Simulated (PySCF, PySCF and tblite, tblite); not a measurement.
# C8H14: conformers and averaged spectra, part 4 of 4

PySCF and tblite. Atoms count from 0. The steps go on from the part before.

## 15. Couplings, conformer 4: B3LYP/6-31G*+pcJ-1

What the job is given:

```
{"job": {"xc": "B3LYP", "basis": {"default": "6-31G*", "H": "pcJ-1"}, "nuclei": ["H", "F", "P", "Si", "B"], "kind": "j"}, "charge": 0, "multiplicity": 1}
C      2.479011     0.273446    -0.796509
C      1.796909     0.249566     0.333153
C      0.666811    -0.671620     0.700727
C     -0.041037    -1.317655    -0.493603
C     -0.803598    -0.283748    -1.317516
C     -1.814500     0.454200    -0.445772
C     -1.106738     1.114980     0.732495
C     -0.366943     0.068312     1.559576
H      2.270276    -0.385076    -1.622235
H      3.292607     0.964110    -0.944847
H      2.073789     0.935679     1.125655
H      1.103956    -1.472422     1.315446
H      0.681831    -1.842131    -1.120142
H     -0.746845    -2.061846    -0.115605
H     -1.315863    -0.779241    -2.145589
H     -0.101143     0.437576    -1.738302
H     -2.558759    -0.253342    -0.071198
H     -2.338017     1.207820    -1.038143
H     -1.832391     1.638250     1.359385
H     -0.391252     1.850569     0.357567
H      0.127990     0.544560     2.409172
H     -1.086505    -0.652601     1.955436
```

The program printed:

```text
coarse grid: 17368 points
cycle   1  E = -313.2585322269  dE =  8.444e-01  |g| = 5.477e-01  |ddm| = 3.784e+00
cycle   2  E = -313.2174578984  dE =  4.107e-02  |g| = 6.860e-01  |ddm| = 1.223e+00
cycle   3  E = -313.3432462409  dE = -1.258e-01  |g| = 6.893e-02  |ddm| = 7.337e-01
cycle   4  E = -313.3441374320  dE = -8.912e-04  |g| = 3.002e-02  |ddm| = 9.869e-02
cycle   5  E = -313.3443178634  dE = -1.804e-04  |g| = 1.470e-02  |ddm| = 3.688e-02
cycle   6  E = -313.3443729448  dE = -5.508e-05  |g| = 3.469e-03  |ddm| = 1.500e-02
cycle   7  E = -313.3443760938  dE = -3.149e-06  |g| = 2.870e-04  |ddm| = 3.418e-03
final grid: 164872 points
cycle   8  E = -313.2841707341  dE = -6.810e-05  |g| = 8.572e-03  |ddm| = 3.227e-02
cycle   9  E = -313.2841594553  dE =  1.128e-05  |g| = 1.083e-02  |ddm| = 1.804e-02
cycle  10  E = -313.2841902849  dE = -3.083e-05  |g| = 1.077e-03  |ddm| = 1.108e-02
cycle  11  E = -313.2841905289  dE = -2.440e-07  |g| = 4.310e-04  |ddm| = 1.390e-03
cycle  12  E = -313.2841905736  dE = -4.471e-08  |g| = 1.344e-04  |ddm| = 4.584e-04
cycle  13  E = -313.2841905781  dE = -4.462e-09  |g| = 3.624e-05  |ddm| = 1.488e-04
cycle  14  E = -313.2841905784  dE = -3.380e-10  |g| = 3.866e-06  |ddm| = 3.790e-05
converged SCF energy = -313.2841905784

Indirect spin-spin couplings (Hz)
  i      j    bonds     total        FC       PSO       DSO        SD
  8 H    9 H    2     -0.720    -0.106     2.680    -3.293         -
  8 H   10 H    3     17.553    19.130     1.559    -3.135         -
  8 H   11 H    4     -4.019    -3.763     0.380    -0.636         -
  8 H   12 H    5      0.406    -0.461    -2.122     2.989         -
  8 H   13 H    5     -0.310    -0.047     0.629    -0.892         -
  8 H   15 H    6      0.625    -0.032    -1.549     2.205         -
  8 H   18 H    6     -0.333     0.012     0.769    -1.113         -
  8 H   19 H    6     -0.164    -0.064     0.061    -0.160         -
  8 H   20 H    5     -0.375     0.033     0.811    -1.219         -
  8 H   21 H    5     -0.284     0.065     0.808    -1.156         -
  9 H   10 H    3     12.481    12.959    -0.039    -0.438         -
  9 H   11 H    4     -4.464    -3.932     0.936    -1.467         -
  9 H   12 H    5     -0.328     0.022     0.591    -0.941         -
  9 H   13 H    5     -0.587    -0.075     1.018    -1.530         -
  9 H   14 H    6     -0.318    -0.009     0.679    -0.988         -
  9 H   16 H    7     -0.342     0.005     0.764    -1.111         -
  9 H   17 H    7     -0.179     0.036     0.463    -0.678         -
  9 H   18 H    6     -0.266     0.016     0.624    -0.906         -
  9 H   20 H    5     -0.234     0.021     0.500    -0.755         -
 10 H   11 H    3      2.555     2.698     0.558    -0.701         -
 10 H   12 H    4     -1.017    -0.447     1.058    -1.629         -
 10 H   13 H    4      0.614     1.116     1.225    -1.726         -
 10 H   14 H    5     -0.220     0.236     1.030    -1.486         -
 10 H   16 H    6     -0.243     0.089     0.846    -1.178         -
 10 H   17 H    6     -0.247     0.009     0.644    -0.901         -
 10 H   18 H    5     -0.162    -0.017     0.428    -0.572         -
 10 H   19 H    5      0.526     0.035    -1.018     1.509         -
 10 H   20 H    4      0.378    -0.302    -1.386     2.066         -
 10 H   21 H    4     -0.402    -0.025     0.976    -1.353         -
 11 H   12 H    3      3.172     3.156     0.099    -0.082         -
 11 H   13 H    3      4.831     4.679    -0.127     0.279         -
 11 H   14 H    4      0.205     0.650     1.192    -1.637         -
 11 H   15 H    4     -1.136    -0.659     1.081    -1.558         -
 11 H   17 H    5      0.229     0.739     1.206    -1.715         -
 11 H   18 H    4      0.676     1.120     1.208    -1.652         -
 11 H   19 H    4     -0.958    -0.499     1.098    -1.556         -
 11 H   20 H    3      3.297     3.262     0.157    -0.123         -
 11 H   21 H    3      5.017     4.882    -0.092     0.228         -
 12 H   13 H    2    -14.013   -13.811     1.601    -1.803         -
 12 H   14 H    3      3.788     3.806     0.133    -0.150         -
 12 H   15 H    3      3.460     3.439     0.016     0.005         -
 12 H   16 H    4     -0.694    -0.271     0.977    -1.399         -
 12 H   17 H    4      1.112     1.578     1.201    -1.667         -
 12 H   19 H    5     -0.235     0.112     0.754    -1.101         -
 12 H   20 H    4      1.684     2.188     1.253    -1.756         -
 12 H   21 H    4     -0.428    -0.010     0.984    -1.403         -
 13 H   14 H    3      3.732     3.735     0.103    -0.106         -
 13 H   15 H    3     13.133    13.980     1.716    -2.563         -
 13 H   16 H    4      0.203    -0.283    -1.144     1.630         -
 13 H   17 H    4     -0.724    -0.278     1.010    -1.456         -
 13 H   18 H    5     -0.191     0.140     0.740    -1.072         -
 13 H   19 H    5     -0.456    -0.002     0.993    -1.447         -
 13 H   20 H    4     -0.369     0.055     0.995    -1.419         -
 13 H   21 H    4      0.428    -0.094    -1.213     1.735         -
 14 H   15 H    2    -13.445   -13.195     1.655    -1.905         -
 14 H   16 H    3      3.743     3.758     0.138    -0.154         -
 14 H   17 H    3      3.505     3.588     0.228    -0.311         -
 14 H   18 H    4      1.032     1.511     1.225    -1.704         -
 14 H   19 H    4     -0.723    -0.283     0.992    -1.432         -
 14 H   21 H    5     -0.224     0.096     0.713    -1.032         -
 15 H   16 H    3     12.883    13.743     1.732    -2.592         -
 15 H   17 H    3      3.830     3.814     0.063    -0.047         -
 15 H   18 H    4     -0.720    -0.287     0.968    -1.401         -
 15 H   19 H    4      0.237    -0.293    -1.311     1.841         -
 15 H   20 H    5     -0.271     0.086     0.763    -1.119         -
 15 H   21 H    5     -0.456    -0.001     0.983    -1.439         -
 16 H   17 H    2    -13.225   -12.930     1.743    -2.037         -
 16 H   18 H    3      3.423     3.452     0.164    -0.194         -
 16 H   19 H    3     12.685    13.553     1.747    -2.616         -
 16 H   20 H    4     -0.688    -0.258     0.982    -1.412         -
 16 H   21 H    4      0.196    -0.307    -1.178     1.681         -
 17 H   18 H    3      3.786     3.861     0.216    -0.292         -
 17 H   19 H    3      3.478     3.488     0.109    -0.119         -
 17 H   20 H    4      1.105     1.577     1.212    -1.684         -
 17 H   21 H    4     -0.690    -0.245     1.007    -1.452         -
 18 H   19 H    2    -13.366   -13.101     1.684    -1.949         -
 18 H   20 H    3      3.896     3.926     0.146    -0.176         -
 18 H   21 H    3      3.444     3.469     0.156    -0.181         -
 19 H   20 H    3      3.356     3.342     0.085    -0.071         -
 19 H   21 H    3     13.157    14.018     1.738    -2.599         -
 20 H   21 H    2    -13.427   -13.184     1.644    -1.887         -
```

It took 54 s on 1 thread of Arm Neoverse V2, shared host; peak memory 1.2 GiB.

This run: HOMO -6.83 eV, LUMO 0.49 eV; dipole 0.23 D.

## 16. Averages: properties at wB97X-D/pcSseg-1 in chloroform

What the job is given:

```
{"job": {"study": "conf", "smiles": "C=CC1CCCCC1", "search": {"seed": 7295, "n_embed": 90, "ff_keep": 18, "window": 3.0, "nmax": 6, "temps": [200, 250, 298.15, 350, 400], "t_ref": 298.15, "order": 0.001}, "level": {"nmr": {"xc": "wB97X-D", "basis": "pcSseg-1", "solvent": "chloroform"}, "sp": {"xc": "B3LYP", "basis": "def2-SVP", "solvent": "chloroform"}, "j": {"xc": "B3LYP", "basis": {"default": "6-31G*", "H": "pcJ-1"}, "nuclei": ["H", "F", "P", "Si", "B"]}}, "kind": "conf"}, "charge": 0, "multiplicity": 1}
C      3.007125    -0.125282    -0.495339
C      2.110325    -0.599548     0.348676
C      0.692128    -0.139050     0.520545
C     -0.262130    -1.302672     0.215497
C     -1.711691    -0.896821     0.461823
C     -2.077970     0.319369    -0.382506
C     -1.131976     1.477229    -0.080715
C      0.315535     1.067342    -0.337531
H      2.802518     0.689210    -1.168144
H      4.002074    -0.535576    -0.544810
H      2.381299    -1.423442     0.999097
H      0.560726     0.133357     1.576838
H     -0.136869    -1.596999    -0.829311
H     -0.006786    -2.163242     0.838006
H     -1.846249    -0.656698     1.519429
H     -2.374305    -1.731368     0.221823
H     -3.109380     0.616605    -0.180955
H     -2.005129     0.059608    -1.441202
H     -1.246040     1.775057     0.964584
H     -1.387776     2.338242    -0.702310
H      0.433132     0.810953    -1.392444
H      0.981028     1.903112    -0.111901
```

The program printed:

```text
conformer  sym    E(xTB)   E(DFT)   G(298.15 K)  weight  dipole/D
    1     Cs      0.000    0.000    0.094   0.4284    0.560
    2     C1      1.006    0.154    0.000   0.5025    0.567
    3     Cs      1.504    1.358    1.571   0.0355    0.501
    4     C1      1.790    1.610    1.603   0.0336    0.392

mean shielding (ppm) by class
class atoms           200 K      250 K   298.15 K      350 K      400 K
  0 C  0             69.374     69.361     69.317     69.255     69.189
  1 C  1              30.82     30.939      31.05     31.161     31.259
  2 C  2            141.156    141.428    141.659    141.881    142.071
  3 C  3,7          151.711    151.819    151.909    151.993    152.064
  4 C  4,6          157.844    157.945    158.063    158.197    158.321
  5 C  5            157.714    157.687    157.662    157.638    157.617
  6 H  8             26.505     26.507     26.506     26.505     26.503
  7 H  9             26.589      26.58     26.571     26.562     26.554
  8 H  10            25.556     25.541     25.529     25.518      25.51
  9 H  11            30.042     30.028     30.012     29.995     29.979
 10 H  12,20         30.808     30.797     30.782     30.764     30.747
 11 H  13,21         30.104     30.102     30.103     30.106     30.108
 12 H  14,18         30.552     30.547     30.543     30.538     30.534
 13 H  15,19         30.043     30.047     30.052     30.058     30.064
 14 H  16            30.137     30.147     30.159     30.172     30.185
 15 H  17            30.683      30.67     30.655      30.64     30.626
```

The search (ETKDG and KDG, MMFF94s, GFN2-xTB) embedded 90 structures, kept 10 distinct ones after the force field and 4 after xTB; 4 were carried on (window 3.0 kcal/mol at the search's own energies). Energies: B3LYP/def2-SVP in chloroform with D3(BJ).

Conformer by conformer (298 K):

| no. | group | mirror pair | ΔE xTB | ΔE DFT | ΔG | weight (%) | μ (D) | C0–C1–C2–C3 (°) | A, B, C (GHz) |
| --- | --- | --- | --- | --- | --- | --- | --- | --- | --- |
| 1 | Cs | no | 0.00 | 0.00 | 0.09 | 42.8 | 0.56 | -120 | 4.11, 1.34, 1.11 |
| 2 | C1 | yes | 1.01 | 0.15 | 0.00 | 50.2 | 0.57 | 119 | 3.94, 1.43, 1.15 |
| 3 | Cs | no | 1.50 | 1.36 | 1.57 | 3.5 | 0.50 | -118 | 3.45, 1.53, 1.31 |
| 4 | C1 | yes | 1.79 | 1.61 | 1.60 | 3.4 | 0.39 | -21 | 2.97, 1.78, 1.51 |

Energies in kcal/mol. ΔG holds xTB vibrations and rotation, symmetry numbers and mirror pairs.

Weights (%) by temperature:

| no. | 200 K | 250 K | 298 K | 350 K | 400 K |
| --- | --- | --- | --- | --- | --- |
| 2 | 47.8 | 49.6 | 50.2 | 50.2 | 49.9 |
| 1 | 50.0 | 45.9 | 42.8 | 40.2 | 38.0 |
| 3 | 1.3 | 2.4 | 3.5 | 4.8 | 5.8 |
| 4 | 0.9 | 2.1 | 3.4 | 4.8 | 6.3 |

Other ways of weighting, at the same temperature:

| scheme | 2 | 1 | 3 | 4 | mean μ (D) |
| --- | --- | --- | --- | --- | --- |
| DFT free energy | 50 | 43 | 4 | 3 | 0.56 |
| DFT energy, symmetry counted | 56 | 36 | 4 | 5 | 0.55 |
| DFT energy alone | 40 | 52 | 5 | 3 | 0.55 |
| xTB energy, symmetry counted | 24 | 65 | 5 | 6 | 0.55 |
| xTB free energy | 20 | 71 | 5 | 4 | 0.55 |
| lowest conformer only | 100 | 0 | 0 | 0 | 0.57 |
| equal weights | 25 | 25 | 25 | 25 | 0.51 |
| conformers found from three starts alone | 0 | 100 | 0 | 0 | 0.56 |

Shifts against references run at the same level ($^{13}$C TMS 187.7, $^{1}$H TMS 31.81 ppm of shielding), by class of atoms, at 298 K:

| atoms | environment | no. 2 | no. 1 | no. 3 | average | measured |
| --- | --- | --- | --- | --- | --- | --- |
| C1 | alkene CH | 156.3 | 157.6 | 153.2 | 156.7 | – |
| C0 | terminal =CH2 carbon | 117.2 | 119.3 | 120.5 | 118.4 | – |
| C2 | allylic sp3 CH | 44.1 | 49.2 | 43.6 | 46.1 | – |
| C3, C7 | sp3 CH2 in a ring | 34.9 | 37.1 | 35.5 | 35.8 | – |
| C5 | sp3 CH2 in a ring | 30.2 | 29.8 | 30.3 | 30.1 | – |
| C4, C6 | sp3 CH2 in a ring | 30.3 | 29.7 | 24.9 | 29.7 | – |
| H10 | hydrogen on an alkene CH | 6.42 | 6.09 | 6.90 | 6.28 | 5.79 |
| H8 | hydrogen on a terminal =CH2 carbon | 5.21 | 5.39 | 5.43 | 5.31 | 4.95 |
| H9 | hydrogen on a terminal =CH2 carbon | 5.29 | 5.16 | 5.29 | 5.24 | 4.88 |
| H11 | hydrogen on an allylic sp3 CH | 1.76 | 1.75 | 2.30 | 1.80 | – |
| H15, H19 | hydrogen on an sp3 CH2 in a ring | 1.80 | 1.75 | 1.54 | 1.76 | – |
| H13, H21 | hydrogen on an sp3 CH2 in a ring | 1.82 | 1.61 | 1.56 | 1.71 | – |
| H16 | hydrogen on an sp3 CH2 in a ring | 1.71 | 1.67 | 1.20 | 1.65 | – |
| H14, H18 | hydrogen on an sp3 CH2 in a ring | 1.26 | 1.25 | 1.51 | 1.27 | – |
| H17 | hydrogen on an sp3 CH2 in a ring | 1.12 | 1.12 | 1.77 | 1.16 | – |
| H12, H20 | hydrogen on an sp3 CH2 in a ring | 0.90 | 1.08 | 1.54 | 1.03 | – |

Measured: solution, not stated per compound (mostly CDCl3 or CCl4); Pretsch, Buehlmann, Badertscher, Structure Determination of Organic Compounds, 4th ed. (2009).

Couplings (Hz, B3LYP/6-31G*+pcJ-1; one pair named for each class), from conformers that hold 100 % of the weight:

| pair | bonds | no. 2 | no. 1 | no. 3 | average |
| --- | --- | --- | --- | --- | --- |
| H14–H15 | 2 | -13.5 | -13.5 | -13.9 | -13.5 |
| H16–H17 | 2 | -13.5 | -13.4 | -13.4 | -13.4 |
| H12–H13 | 2 | -13.2 | -13.4 | -13.7 | -13.3 |
| H8–H10 | 3 | 17.1 | 16.0 | 16.0 | 16.6 |
| H12–H14 | 3 | 12.5 | 12.5 | 3.5 | 11.9 |
| H14–H17 | 3 | 12.4 | 12.4 | 3.6 | 11.8 |
| H9–H10 | 3 | 12.2 | 11.0 | 11.1 | 11.7 |
| H11–H12 | 3 | 11.1 | 10.9 | 2.7 | 10.5 |
| H10–H11 | 3 | 4.6 | 9.0 | 10.5 | 6.6 |
| H13–H15 | 3 | 3.9 | 3.7 | 13.4 | 4.5 |
| H15–H16 | 3 | 3.5 | 3.6 | 12.8 | 4.2 |
| H9–H11 | 4 | -2.9 | -0.6 | -0.6 | -1.9 |
| H8–H11 | 4 | -3.0 | 0.0 | 0.0 | -1.6 |
| H13–H21 | 4 | 1.7 | 1.5 | 0.3 | 1.5 |
| H15–H19 | 4 | 1.1 | 1.1 | 0.2 | 1.0 |
| H13–H16 | 4 | 1.0 | 1.1 | 0.2 | 1.0 |
| H13–H17 | 4 | -0.7 | -0.7 | -0.7 | -0.7 |
| H14–H19 | 4 | -0.7 | -0.7 | -0.7 | -0.7 |
| H12–H16 | 4 | -0.7 | -0.7 | -0.7 | -0.7 |

Effective distances for nuclear Overhauser effects, ⟨r⁻⁶⟩^(−1/6) over all pairs of two classes (Å): H16···H17 1.77; H8···H9 1.83; H12···H13 1.98; H14···H15 1.98; H9···H10 2.42; H11···H13 2.47; H14···H16 2.47; H15···H17 2.47.

## 17. Summary of results

The summary covers parts 1 to 4.

| quantity | value |
| --- | --- |
| conformers | 4; the first in weight is no. 2 (C1), 50 % at 298 K |
| root-mean-square dipole | 0.56 D |
| averaged $^{13}$C shifts (wB97X-D/pcSseg-1 in chloroform) | 156.7, 118.4, 46.1, 35.8, 30.1, 29.7 ppm |
| averaged $^{1}$H shifts (wB97X-D/pcSseg-1 in chloroform) | 6.28, 5.31, 5.24, 1.80, 1.76, 1.71, 1.65, 1.27, 1.16, 1.03 ppm |

What this shows: Conformer 2 leads with 50 % at 298 K, and its share goes from 48 % at 200 K to 50 % at 400 K. It is not the lowest in DFT energy (no. 1 is): its mirror image counts too, which doubles its weight. Among conformers over 5 %, C2 differs by 5.1 ppm, while the average moves by 0.9 ppm from 200 to 400 K. Against 3 measured $^{1}$H shifts the average misses by 0.40 ppm, the leading conformer alone by 0.43 ppm. Vibration is missing from the shifts, so part of that gap is not the functional's. Among vicinal couplings, H13–H15 differs most between the conformers listed (3.9 for no. 2, 3.7 for no. 1, 13.4 for no. 3; average 4.5 Hz).
